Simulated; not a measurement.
# CdBr2: shifting one sublattice

The task, for CdBr2: map the energy as every Br atom is pushed off its site.

The COD entry's cell or inner coordinates are ideal or old and differ from later refinements, so a difference from it is no clean test against experiment.

Computed with an electronic-structure code (DFT r2SCAN, scalar-relativistic, plane waves, PAW, unless a step's input says otherwise).

## 1. The system as given

The structure is trigonal, space group R-3m (No. 166). The conventional cell has a = 3.950 Å, b = 3.950 Å, c = 18.670 Å, α = 90.00°, β = 90.00°, γ = 120.00°. Cd (site symmetry -3m) has 6 Br at 2.76 Å in its first shell of neighbours. Br (site symmetry 3m) is surrounded by 3 Cd at 2.76 Å.

Structure file:

```
CELL_PARAMETERS angstrom
1.97500 1.14027 6.22333
-1.97500 1.14027 6.22333
0.00000 -2.28053 6.22333
ATOMIC_POSITIONS crystal
Cd 0.00000 0.00000 0.00000
Br 0.25000 0.25000 0.25000
Br 0.75000 0.75000 0.75000
```

No relaxation comes first: the listed cell is the starting point.

## 2. Zero of energy

Reference values: F = -13857.0644 eV; pressure 2.06 GPa; largest force 0.125 eV/Å; gap on the mesh 3.52 eV. It was computed beforehand with the settings of the runs below.

## 3. Setting up shifting one sublattice

Every Br atom is moved by x along the Cartesian unit vector (0.000, -0.826, 0.564); the cell and all other atoms stay fixed. Forces below are components along that vector, summed over the moved atoms.

## 4. Point x = -0.500 Å

input.yaml reads:

```yaml
crystal:
  lattice:
    - [1.9749999253, 1.1402667385, 6.22333]
    - [-1.9749999253, 1.1402667385, 6.22333]
    - [0.0, -2.2805334771, 6.22333]
  atoms:
    - { symbol: Cd, position: [0.0, 0.0, 0.0] }
    - { symbol: Br, position: [0.2952784213, 0.2952784213, 0.1141647362] }
    - { symbol: Br, position: [0.7952784213, 0.7952784213, 0.6141647362] }
basis:
  ecutwfc: 500
kpoints:
  mp_grid: { grid: [6, 6, 6] }
hamiltonian:
  xc: r2scan
scf:
  occupations: { method: gaussian, width: 0.05 }
output:
  forces: true
  stress: true
  eigenvalues: true
```

Launch:

```console
$ dft run input.yaml --threads 1 --pin off --max-ram 2560MiB --backend cpu --events-out ev --progress --plain --runs-dir out
```

Standard output, shortened:

```text
Warning: RAYON_NUM_THREADS=1 ignored (pool sized by the plan → 1); use --threads N
[...]
Pseudopotentials: kind: paw
Pseudopotential: Cd, paw, valence charge 20, recommended cutoff 500 eV (meta_gga), Cd.paw
Pseudopotential: Br, paw, valence charge 7, recommended cutoff 500 eV (meta_gga), Br.paw
Functional definition: r2SCAN
[...]
Crystal: 3 atoms, lattice volume = 84.091 Å³
Basis set: ecut = 500 eV, 2105 PW (Γ), FFT grids on a1−a3, a2−a3, a3, exchange–correlation on 120×120×200 points (64 copies of the dense FFT grid, shifted against one another)
Bands: 21, of which v1, the nominal top of the filled ones, is band 17 counted from 1 (16 counted from 0)
Symmetry: 2 space group operations
Space group: Cm (ITA 8), of the structure as read, at distance tolerance 4.4e-5 Å
k-points: 68 of 216 (time reversal used)
[...]
SCF iter   1: F=—  HF=-13856.186925 eV  |F-HF|=—  |Δ(HF+E_count)|=         —  Δρ=4.99e-3  dr2=2.33e-2  dr2_τ=2.41e-2  ethr=1.77e-3  ⟨swp⟩=6.4  Hψ=7501  notcnv=0
[...]
SCF iter   7: F=-13856.201036 eV  HF=-13856.201036 eV  |F-HF|=7.36e-9  |Δ(HF+E_count)|=   4.98e-8  Δρ=2.48e-6  dr2=8.61e-9  dr2_τ=2.87e-10  ethr=2.94e-10  ⟨swp⟩=6.4  Hψ=6324  notcnv=0
[...]
SCF converged after 7 iterations
Free energy (F): -13856.201036 eV
[...]
E sigma→0 (E₀):  -13856.201036 eV
Fermi energy:    6.113567 eV
[...]
--- Forces (eV/Å), atoms counted from 1 ---
  atom   1  Cd     0.00000000     3.47825473    -3.27736064
  atom   2  Br     0.00000000    -0.04029625     0.47507300
  atom   3  Br     0.00000000    -3.43798198     2.80224226
[...]
--- Stress (GPa, compression-positive) ---
        1.411092       0.000000       0.000000
        0.000000      13.686709      -8.215312
        0.000000      -8.215312       6.021568
  P = ⅓ Tr σ = 7.0398 GPa (70.398 kbar)
--- Band table (eV; the first three rows and the last of 68) ---
  k-point 0: bands = ["-99.5940", "-59.8279", "-59.7510", "-59.7417", "-10.9663", "-9.0823", "-3.7002", "-3.3664", "-3.3198", "-3.0739", "-3.0218", "0.6267", "3.2337", "3.3994", "4.1959", "4.4197", "4.6447", "7.5770", "10.3898", "12.5162", "13.3854"]
[...]
```

Wall time 26 s (1 thread of Arm Neoverse V1, shared host); peak memory 0.52 GiB.

## 5. At x = 0.375 Å

Edit input.yaml of step 4 so:

```diff
@@ -7,4 +7,4 @@
     - { symbol: Cd, position: [0.0, 0.0, 0.0] }
-    - { symbol: Br, position: [0.2952784213, 0.2952784213, 0.1141647362] }
-    - { symbol: Br, position: [0.7952784213, 0.7952784213, 0.6141647362] }
+    - { symbol: Br, position: [0.216041184, 0.216041184, 0.3518764479] }
+    - { symbol: Br, position: [0.716041184, 0.716041184, 0.8518764479] }
 basis:
```

Launch:

```console
$ dft run input.yaml --threads 1 --pin off --max-ram 2560MiB --backend cpu --events-out ev --progress --plain --runs-dir out
```

Standard output, shortened:

```text
[...]
SCF converged after 6 iterations
Free energy (F): -13856.653493 eV
[...]
E sigma→0 (E₀):  -13856.653493 eV
Fermi energy:    6.068379 eV
[...]
--- Forces (eV/Å), atoms counted from 1 ---
  atom   1  Cd     0.00000000    -1.89312501     1.98544332
  atom   2  Br     0.00000000     1.79512564    -1.62488822
  atom   3  Br     0.00000000     0.09795775    -0.36034264
[...]
--- Stress (GPa, compression-positive) ---
        1.686763       0.000000       0.000000
        0.000000       8.079259      -4.275486
        0.000000      -4.275486       3.975633
  P = ⅓ Tr σ = 4.5806 GPa (45.806 kbar)
--- Band table (eV; the first three rows and the last of 68) ---
  k-point 0: bands = ["-99.4529", "-59.6550", "-59.6217", "-59.6145", "-10.6640", "-9.2203", "-3.4108", "-3.1998", "-3.1168", "-2.9300", "-2.9003", "0.6416", "3.3527", "3.4974", "4.1189", "4.2939", "4.4707", "7.6424", "10.3130", "12.6683", "13.1850"]
[...]
```

It took 25 s on 1 thread of Arm Neoverse V1, shared host; peak memory 0.52 GiB.

## 6. Point x = -0.250 Å

Edit input.yaml of step 5 so:

```diff
@@ -7,4 +7,4 @@
     - { symbol: Cd, position: [0.0, 0.0, 0.0] }
-    - { symbol: Br, position: [0.216041184, 0.216041184, 0.3518764479] }
-    - { symbol: Br, position: [0.716041184, 0.716041184, 0.8518764479] }
+    - { symbol: Br, position: [0.2726392106, 0.2726392106, 0.1820823681] }
+    - { symbol: Br, position: [0.7726392106, 0.7726392106, 0.6820823681] }
 basis:
```

Launch:

```console
$ dft run input.yaml --threads 1 --pin off --max-ram 2560MiB --backend cpu --events-out ev --progress --plain --runs-dir out
```

Standard output, shortened:

```text
Warning: RAYON_NUM_THREADS=1 ignored (pool sized by the plan → 1); use --threads N
[...]
[... 4 set-up lines as earlier in the session ...]
[...]
Crystal: 3 atoms, lattice volume = 84.091 Å³
Basis set: ecut = 500 eV, 2105 PW (Γ), FFT grids on a1−a3, a2−a3, a3, exchange–correlation on 120×120×200 points (64 copies of the dense FFT grid, shifted against one another)
Bands: 21, of which v1, the nominal top of the filled ones, is band 17 counted from 1 (16 counted from 0)
[... 2 set-up lines as earlier in the session ...]
k-points: 68 of 216 (time reversal used)
[...]
SCF iter   1: F=—  HF=-13856.891665 eV  |F-HF|=—  |Δ(HF+E_count)|=         —  Δρ=4.94e-3  dr2=2.28e-2  dr2_τ=2.05e-2  ethr=1.77e-3  ⟨swp⟩=6.0  Hψ=7006  notcnv=0
[...]
SCF iter   6: F=-13856.903863 eV  HF=-13856.903863 eV  |F-HF|=8.66e-9  |Δ(HF+E_count)|=   5.80e-8  Δρ=8.38e-6  dr2=7.83e-8  dr2_τ=5.96e-9  ethr=2.94e-10  ⟨swp⟩=7.9  Hψ=7672  notcnv=0
[...]
SCF converged after 6 iterations
Free energy (F): -13856.903863 eV
[...]
E sigma→0 (E₀):  -13856.903863 eV
Fermi energy:    6.022808 eV
[...]
--- Forces (eV/Å), atoms counted from 1 ---
  atom   1  Cd     0.00000000     0.95531525    -1.12231394
  atom   2  Br     0.00000000    -0.13161749     0.23301919
  atom   3  Br     0.00000000    -0.82366061     0.88916557
[...]
--- Stress (GPa, compression-positive) ---
        1.910311       0.000000       0.000000
        0.000000       4.599855      -1.798241
        0.000000      -1.798241       2.781932
  P = ⅓ Tr σ = 3.0974 GPa (30.974 kbar)
--- Band table (eV; the first three rows and the last of 68) ---
[... band rows left out ...]
[...]
```

Wall time 24 s (1 thread of Arm Neoverse V1, shared host); peak memory 0.52 GiB.

## 7. Point x = 0.125 Å

Edit input.yaml of step 6 so:

```diff
@@ -7,4 +7,4 @@
     - { symbol: Cd, position: [0.0, 0.0, 0.0] }
-    - { symbol: Br, position: [0.2726392106, 0.2726392106, 0.1820823681] }
-    - { symbol: Br, position: [0.7726392106, 0.7726392106, 0.6820823681] }
+    - { symbol: Br, position: [0.2386803947, 0.2386803947, 0.283958816] }
+    - { symbol: Br, position: [0.7386803947, 0.7386803947, 0.783958816] }
 basis:
```

Launch:

```console
$ dft run input.yaml --threads 1 --pin off --max-ram 2560MiB --backend cpu --events-out ev --progress --plain --runs-dir out
```

Standard output, shortened:

```text
[...]
SCF converged after 6 iterations
Free energy (F): -13857.027433 eV
[...]
E sigma→0 (E₀):  -13857.027433 eV
Fermi energy:    5.989271 eV
[...]
--- Forces (eV/Å), atoms counted from 1 ---
  atom   1  Cd     0.00000000    -0.39166142     0.50498838
  atom   2  Br     0.00000000     0.27794706    -0.42539004
  atom   3  Br     0.00000000     0.11371631    -0.07957892
[...]
--- Stress (GPa, compression-positive) ---
        2.056331       0.000000       0.000000
        0.000000       2.707201      -0.435106
        0.000000      -0.435106       2.166397
  P = ⅓ Tr σ = 2.3100 GPa (23.100 kbar)
--- Band table (eV; the first three rows and the last of 68) ---
  k-point 0: bands = ["-99.3211", "-59.5006", "-59.4983", "-59.4932", "-10.2602", "-9.4657", "-3.1057", "-3.0815", "-2.9413", "-2.7618", "-2.7603", "0.6779", "3.6428", "3.6853", "4.0228", "4.0812", "4.1321", "7.7372", "10.1973", "12.8810", "12.9424"]
[...]
```

It took 23 s on 1 thread of Arm Neoverse V1, shared host; peak memory 0.52 GiB.

## 8. Point x = 0.438 Å

Edit input.yaml of step 7 so:

```diff
@@ -7,4 +7,4 @@
     - { symbol: Cd, position: [0.0, 0.0, 0.0] }
-    - { symbol: Br, position: [0.2386803947, 0.2386803947, 0.283958816] }
-    - { symbol: Br, position: [0.7386803947, 0.7386803947, 0.783958816] }
+    - { symbol: Br, position: [0.2103813814, 0.2103813814, 0.3688558559] }
+    - { symbol: Br, position: [0.7103813814, 0.7103813814, 0.8688558559] }
 basis:
```

Launch:

```console
$ dft run input.yaml --threads 1 --pin off --max-ram 2560MiB --backend cpu --events-out ev --progress --plain --runs-dir out
```

Standard output, shortened:

```text
Warning: RAYON_NUM_THREADS=1 ignored (pool sized by the plan → 1); use --threads N
[...]
[... 4 set-up lines as earlier in the session ...]
[...]
Crystal: 3 atoms, lattice volume = 84.091 Å³
Basis set: ecut = 500 eV, 2105 PW (Γ), FFT grids on a1−a3, a2−a3, a3, exchange–correlation on 120×120×200 points (64 copies of the dense FFT grid, shifted against one another)
Bands: 21, of which v1, the nominal top of the filled ones, is band 17 counted from 1 (16 counted from 0)
[... 2 set-up lines as earlier in the session ...]
k-points: 68 of 216 (time reversal used)
[...]
SCF iter   1: F=—  HF=-13856.445132 eV  |F-HF|=—  |Δ(HF+E_count)|=         —  Δρ=4.98e-3  dr2=2.31e-2  dr2_τ=2.26e-2  ethr=1.77e-3  ⟨swp⟩=6.3  Hψ=7319  notcnv=0
[...]
SCF iter   7: F=-13856.458947 eV  HF=-13856.458947 eV  |F-HF|=7.04e-9  |Δ(HF+E_count)|=   5.92e-8  Δρ=2.36e-6  dr2=7.90e-9  dr2_τ=2.59e-10  ethr=2.94e-10  ⟨swp⟩=6.2  Hψ=6244  notcnv=0
[...]
SCF converged after 7 iterations
Free energy (F): -13856.458947 eV
[...]
E sigma→0 (E₀):  -13856.458947 eV
Fermi energy:    6.090996 eV
[...]
--- Forces (eV/Å), atoms counted from 1 ---
  atom   1  Cd     0.00000000    -2.58351681     2.56344510
  atom   2  Br     0.00000000     2.51263012    -2.14451567
  atom   3  Br     0.00000000     0.07090517    -0.41888380
[...]
--- Stress (GPa, compression-positive) ---
        1.553569       0.000000       0.000000
        0.000000      10.571725      -6.033199
        0.000000      -6.033199       4.869287
  P = ⅓ Tr σ = 5.6649 GPa (56.649 kbar)
--- Band table (eV; the first three rows and the last of 68) ---
[... band rows left out ...]
[...]
```

Run time: 26 s. Hardware: 1 thread of Arm Neoverse V1, shared host; peak memory 0.52 GiB.

## 9. Point x = 0.312 Å

Edit input.yaml of step 8 so:

```diff
@@ -7,4 +7,4 @@
     - { symbol: Cd, position: [0.0, 0.0, 0.0] }
-    - { symbol: Br, position: [0.2103813814, 0.2103813814, 0.3688558559] }
-    - { symbol: Br, position: [0.7103813814, 0.7103813814, 0.8688558559] }
+    - { symbol: Br, position: [0.2217009867, 0.2217009867, 0.3348970399] }
+    - { symbol: Br, position: [0.7217009867, 0.7217009867, 0.8348970399] }
 basis:
```

Launch:

```console
$ dft run input.yaml --threads 1 --pin off --max-ram 2560MiB --backend cpu --events-out ev --progress --plain --runs-dir out
```

Standard output, shortened:

```text
Warning: RAYON_NUM_THREADS=1 ignored (pool sized by the plan → 1); use --threads N
[...]
[... 4 set-up lines as earlier in the session ...]
[...]
Crystal: 3 atoms, lattice volume = 84.091 Å³
Basis set: ecut = 500 eV, 2105 PW (Γ), FFT grids on a1−a3, a2−a3, a3, exchange–correlation on 120×120×200 points (64 copies of the dense FFT grid, shifted against one another)
Bands: 21, of which v1, the nominal top of the filled ones, is band 17 counted from 1 (16 counted from 0)
[... 2 set-up lines as earlier in the session ...]
k-points: 68 of 216 (time reversal used)
[...]
SCF iter   1: F=—  HF=-13856.785689 eV  |F-HF|=—  |Δ(HF+E_count)|=         —  Δρ=4.94e-3  dr2=2.28e-2  dr2_τ=2.09e-2  ethr=1.77e-3  ⟨swp⟩=6.2  Hψ=7151  notcnv=0
[...]
SCF iter   6: F=-13856.798279 eV  HF=-13856.798278 eV  |F-HF|=4.69e-8  |Δ(HF+E_count)|=   2.33e-7  Δρ=7.62e-6  dr2=8.13e-8  dr2_τ=6.07e-9  ethr=2.94e-10  ⟨swp⟩=4.6  Hψ=8062  notcnv=0
[...]
SCF converged after 6 iterations
Free energy (F): -13856.798279 eV
[...]
E sigma→0 (E₀):  -13856.798279 eV
Fermi energy:    6.045520 eV
[...]
--- Forces (eV/Å), atoms counted from 1 ---
  atom   1  Cd     0.00000000    -1.36261078     1.51327436
  atom   2  Br     0.00000000     1.24338032    -1.21422331
  atom   3  Br     0.00000000     0.11919028    -0.29887775
[...]
--- Stress (GPa, compression-positive) ---
        1.806871       0.000000       0.000000
        0.000000       6.113983      -2.880160
        0.000000      -2.880159       3.292677
  P = ⅓ Tr σ = 3.7378 GPa (37.378 kbar)
--- Band table (eV; the first three rows and the last of 68) ---
[... band rows left out ...]
[...]
```

It took 25 s on 1 thread of Arm Neoverse V1, shared host; peak memory 0.52 GiB.

## 10. Point x = 0.188 Å

Edit input.yaml of step 9 so:

```diff
@@ -7,4 +7,4 @@
     - { symbol: Cd, position: [0.0, 0.0, 0.0] }
-    - { symbol: Br, position: [0.2217009867, 0.2217009867, 0.3348970399] }
-    - { symbol: Br, position: [0.7217009867, 0.7217009867, 0.8348970399] }
+    - { symbol: Br, position: [0.233020592, 0.233020592, 0.3009382239] }
+    - { symbol: Br, position: [0.733020592, 0.733020592, 0.8009382239] }
 basis:
```

Launch:

```console
$ dft run input.yaml --threads 1 --pin off --max-ram 2560MiB --backend cpu --events-out ev --progress --plain --runs-dir out
```

Standard output, shortened:

```text
[...]
SCF converged after 6 iterations
Free energy (F): -13856.978282 eV
[...]
E sigma→0 (E₀):  -13856.978282 eV
Fermi energy:    6.001114 eV
[...]
--- Forces (eV/Å), atoms counted from 1 ---
  atom   1  Cd     0.00000000    -0.64046288     0.79203421
  atom   2  Br     0.00000000     0.50904776    -0.63115303
  atom   3  Br     0.00000000     0.13141146    -0.16083381
[...]
--- Stress (GPa, compression-positive) ---
        1.994241       0.000000       0.000000
        0.000000       3.478600      -0.992354
        0.000000      -0.992354       2.413829
  P = ⅓ Tr σ = 2.6289 GPa (26.289 kbar)
--- Band table (eV; the first three rows and the last of 68) ---
  k-point 0: bands = ["-99.3394", "-59.5215", "-59.5156", "-59.5103", "-10.3340", "-9.4147", "-3.1504", "-3.0958", "-2.9645", "-2.7873", "-2.7830", "0.6706", "3.5708", "3.6442", "4.0380", "4.1256", "4.2110", "7.7207", "10.2178", "12.8445", "12.9811"]
[...]
```

It took 24 s on 1 thread of Arm Neoverse V1, shared host; peak memory 0.52 GiB.

## 11. At x = 0.062 Å

Edit input.yaml of step 10 so:

```diff
@@ -7,4 +7,4 @@
     - { symbol: Cd, position: [0.0, 0.0, 0.0] }
-    - { symbol: Br, position: [0.233020592, 0.233020592, 0.3009382239] }
-    - { symbol: Br, position: [0.733020592, 0.733020592, 0.8009382239] }
+    - { symbol: Br, position: [0.2443401973, 0.2443401973, 0.266979408] }
+    - { symbol: Br, position: [0.7443401973, 0.7443401973, 0.766979408] }
 basis:
```

Launch:

```console
$ dft run input.yaml --threads 1 --pin off --max-ram 2560MiB --backend cpu --events-out ev --progress --plain --runs-dir out
```

Standard output, shortened:

```text
[...]
SCF converged after 6 iterations
Free energy (F): -13857.055355 eV
[...]
E sigma→0 (E₀):  -13857.055355 eV
Fermi energy:    5.990803 eV
[...]
--- Forces (eV/Å), atoms counted from 1 ---
  atom   1  Cd     0.00000000    -0.18540924     0.24571233
  atom   2  Br     0.00000000     0.11296446    -0.26001323
  atom   3  Br     0.00000000     0.07243900     0.01432297
[...]
--- Stress (GPa, compression-positive) ---
        2.094479       0.000000       0.000000
        0.000000       2.255892      -0.107901
        0.000000      -0.107901       2.024022
  P = ⅓ Tr σ = 2.1248 GPa (21.248 kbar)
--- Band table (eV; the first three rows and the last of 68) ---
  k-point 0: bands = ["-99.3107", "-59.4888", "-59.4883", "-59.4833", "-10.2117", "-9.5010", "-3.0797", "-3.0737", "-2.9282", "-2.7467", "-2.7464", "0.6826", "3.7016", "3.7152", "4.0152", "4.0493", "4.0676", "7.7475", "10.1845", "12.9037", "12.9192"]
[...]
```

Run time: 23 s. Hardware: 1 thread of Arm Neoverse V1, shared host; peak memory 0.52 GiB.

## 12. Results of the scan

Collected from the runs (energy zero: the undisturbed cell):

```tsv
x (Å)	ΔE (meV/cell)	force on the moved atoms (eV/Å)	pressure (GPa)	gap on the mesh (eV)
-0.500	863.4	4.720	7.0	2.93
-0.250	160.5	1.422	3.1	3.35
0.000	0.0	0.000	2.1	3.52
0.062	9.0	-0.292	2.1	3.51
0.125	37.0	-0.608	2.3	3.50
0.188	86.1	-0.975	2.6	3.44
0.312	266.1	-1.978	3.7	3.25
0.375	410.9	-2.683	4.6	3.15
0.438	605.5	-3.579	5.7	3.04
```

Not run, since symmetry makes them alike: 0.500 repeats -0.500, -0.375 repeats 0.375, 0.250 repeats -0.250, -0.125 repeats 0.125. Energy, pressure and gap are the same there.

## 13. Summary of results

```
                                                        quantity                                      value
force constant along x, from the points at -0.250, 0 and 0.062 Å  4.87 eV/Å² for the 2 moved atoms together
```

What this shows: Near the site the force constant is 4.87 eV/Å² for the 2 atoms together, 2.44 on average. The step of 0.25 Å is wide, so anharmonic terms mix in. The undisturbed cell stays the lowest of the sampled points. The gap on the mesh stays between 2.93 and 3.52 eV.
